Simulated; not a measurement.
# Md in [Rn] 5f13 7s2: an all-electron calculation

Wanted: eigenvalues, radial structure and energy terms of neutral mendelevium.

Program: a radial shooting solver on a logarithmic mesh, Libxc functionals. Level of theory: non-relativistic Kohn-Sham, PBEsol, spin-polarised, spherical densities, point nucleus; open shells are filled with parallel spins first. These are calculated values, not measurements, unless marked.

### 1 The atom as given

| Item | Value |
| --- | --- |
| element | mendelevium (Z = 101) |
| charge | 0 |
| electrons | 101 |
| configuration | [Rn] 5f13 7s2 |

Outer shells as boxes (Hund's rule):

Md
```
[Rn] core
5f [↑↓][↑↓][↑↓][↑↓][↑↓][↑↓][↑ ]
7s [↑↓]
```

In the logs a row gives level, spin channel, occupation and eigenvalue; Etot, Ekin, Encl (electron-nucleus), Eh (Hartree) and Exc are energies, all in hartree; err is the last residual, it the number of iterations.

### 2 Self-consistent calculation

The run's settings:

```text
Z 101
configuration [Rn] 5f13 7s2
relativity non-relativistic
functional pbe_sol,pbe_sol
spin polarised
nucleus point
```

Output:

```text
1s      1   1.0000       -4480.20394257
2s      1   1.0000        -791.65763298
2p      1   3.0000        -768.43557011
3s      1   1.0000        -205.37678412
3p      1   3.0000        -193.76210457
3d      1   5.0000        -172.03616343
4s      1   1.0000         -54.05180190
4p      1   3.0000         -48.50761462
4d      1   5.0000         -38.11447897
4f      1   7.0000         -23.56234055
5s      1   1.0000         -11.68456052
5p      1   3.0000          -9.40916995
5d      1   5.0000          -5.35855941
5f      1   7.0000          -0.55947267
6s      1   1.0000          -1.47284596
6p      1   3.0000          -0.86354718
7s      1   1.0000          -0.12425925
1s      2   1.0000       -4480.20393888
2s      2   1.0000        -791.65686408
2p      2   3.0000        -768.43511633
3s      2   1.0000        -205.36923930
3p      2   3.0000        -193.75510898
3d      2   5.0000        -172.03087443
4s      2   1.0000         -54.04840751
4p      2   3.0000         -48.50405044
4d      2   5.0000         -38.11039572
4f      2   7.0000         -23.55631550
5s      2   1.0000         -11.66199085
5p      2   3.0000          -9.38607683
5d      2   5.0000          -5.33463612
5f      2   6.0000          -0.53725239
6s      2   1.0000          -1.46006079
6p      2   3.0000          -0.85381828
7s      2   1.0000          -0.12357238
Etot -32030.139616600987
Ekin 32023.719124540647
Encl -76035.63612329884
Eh 12484.26639861321
Exc -502.4890164559996
err 4.276608254678426e-09
it 14
```

### 3 Orbitals and density

Sizes of the orbitals, from the radial functions (bohr):

| level | occupation | energy (eV) | <r> | outermost maximum (interpolated) | 90 % within | nodes |
| --- | --- | --- | --- | --- | --- | --- |
| 1s up | 1 | -121913 | 0.01496 | 0.00994 | 0.0266 | 0 |
| 1s down | 1 | -121913 | 0.01496 | 0.00994 | 0.0266 | 0 |
| 2s up | 1 | -21542 | 0.06241 | 0.0536 | 0.0955 | 1 |
| 2s down | 1 | -21542 | 0.06241 | 0.0536 | 0.0955 | 1 |
| 2p up | 3 | -20910 | 0.05256 | 0.0415 | 0.0847 | 0 |
| 2p down | 3 | -20910 | 0.05256 | 0.0415 | 0.0847 | 0 |
| 3s up | 1 | -5588.6 | 0.1543 | 0.144 | 0.224 | 2 |
| 3s down | 1 | -5588.4 | 0.1543 | 0.144 | 0.224 | 2 |
| 3p up | 3 | -5272.5 | 0.1459 | 0.135 | 0.217 | 1 |
| 3p down | 3 | -5272.3 | 0.1459 | 0.135 | 0.217 | 1 |
| 3d up | 5 | -4681.3 | 0.1259 | 0.105 | 0.194 | 0 |
| 3d down | 5 | -4681.2 | 0.1259 | 0.105 | 0.194 | 0 |
| 4s up | 1 | -1470.8 | 0.3238 | 0.311 | 0.460 | 3 |
| 4s down | 1 | -1470.7 | 0.3238 | 0.311 | 0.460 | 3 |
| 4p up | 3 | -1320.0 | 0.3216 | 0.306 | 0.461 | 2 |
| 4p down | 3 | -1319.9 | 0.3216 | 0.306 | 0.461 | 2 |
| 4d up | 5 | -1037.1 | 0.3146 | 0.293 | 0.462 | 1 |
| 4d down | 5 | -1037.0 | 0.3146 | 0.293 | 0.462 | 1 |
| 4f up | 7 | -641.16 | 0.2954 | 0.244 | 0.451 | 0 |
| 4f down | 7 | -641.00 | 0.2954 | 0.244 | 0.451 | 0 |
| 5s up | 1 | -317.95 | 0.6522 | 0.623 | 0.917 | 4 |
| 5s down | 1 | -317.34 | 0.6521 | 0.623 | 0.917 | 4 |
| 5p up | 3 | -256.04 | 0.6746 | 0.637 | 0.957 | 3 |
| 5p down | 3 | -255.41 | 0.6744 | 0.637 | 0.957 | 3 |
| 5d up | 5 | -145.81 | 0.7341 | 0.671 | 1.06 | 2 |
| 5d down | 5 | -145.16 | 0.7340 | 0.671 | 1.06 | 2 |
| 6s up | 1 | -40.078 | 1.502 | 1.35 | 2.15 | 5 |
| 6s down | 1 | -39.730 | 1.505 | 1.35 | 2.15 | 5 |
| 6p up | 3 | -23.498 | 1.706 | 1.48 | 2.48 | 4 |
| 6p down | 3 | -23.234 | 1.712 | 1.48 | 2.49 | 4 |
| 5f up | 7 | -15.224 | 0.9956 | 0.775 | 1.57 | 1 |
| 5f down | 6 | -14.619 | 0.9990 | 0.774 | 1.58 | 1 |
| 7s up | 1 | -3.381 | 4.570 | 3.92 | 6.70 | 6 |
| 7s down | 1 | -3.363 | 4.584 | 3.94 | 6.72 | 6 |

Radial density 4πr²ρ:

| r (bohr) | 4πr²ρ (e/bohr) |
| --- | --- |
| 0.000689 | 3.871 |
| 0.00112 | 9.411 |
| 0.00184 | 21.94 |
| 0.00300 | 46.10 |
| 0.00489 | 83.81 |
| 0.00803 | 122.0 |
| 0.0131 | 130.1 |
| 0.0213 | 124.7 |
| 0.0350 | 172.8 |
| 0.0570 | 181.4 |
| 0.0929 | 177.4 |
| 0.153 | 158.7 |
| 0.249 | 145.1 |
| 0.405 | 69.32 |
| 0.665 | 54.24 |
| 1.08 | 21.59 |
| 1.76 | 7.538 |
| 2.90 | 1.106 |
| 4.72 | 0.4989 |
| 7.69 | 0.07550 |

Slater integrals of the outer shells (eV):

| integral | shells | value |
| --- | --- | --- |
| F0 | 7s, 7s | 5.376 |
| F0 | 7s, 5f | 6.967 |
| G3 | 7s, 5f | 0.194 |
| F0 | 7s, 6p | 6.746 |
| G1 | 7s, 6p | 0.386 |
| F0 | 5f, 5f | 24.924 |
| F2 | 5f, 5f | 12.378 |
| F4 | 5f, 5f | 8.101 |
| F6 | 5f, 5f | 5.958 |
| F0 | 5f, 6p | 17.032 |

X-ray form factor f at sin θ/λ (1/Å): 0.05: 99.29, 0.15: 91.06, 0.25: 81.37, 0.4: 67.80, 0.6: 54.49, 1: 38.45, 1.5: 27.35.

### 4 Summary of results

```
                        quantity                     value
                    total energy       -32030.1396 hartree
exchange-correlation share of it                    1.57 %
                            −T/E                    0.9998
          highest occupied level        7s down, -3.363 eV
    most extended occupied level  7s down, <r> = 4.58 bohr
 radius at density 0.001 e/bohr³                 5.41 bohr
    maxima of the radial density                         5
         ionisation energy, NIST        6.6 (semi-emp.) eV
```

The radial density shows 5 maxima for 7 occupied principal shells; where shells overlap, one shows as a shoulder or not at all. −T/E = 0.9998, near the virial value of 1. The top level binds by 3.363 eV, 51 % of the NIST ionisation energy of 6.6 eV; the potential of a semilocal functional falls off too fast, so its top eigenvalue is too shallow. Relativity is left out here, which matters for elements this heavy. Open shells are spherical and high-spin; term and fine-structure splittings are not resolved.

The run behind this needed 0.36 s on one thread (processor not recorded).
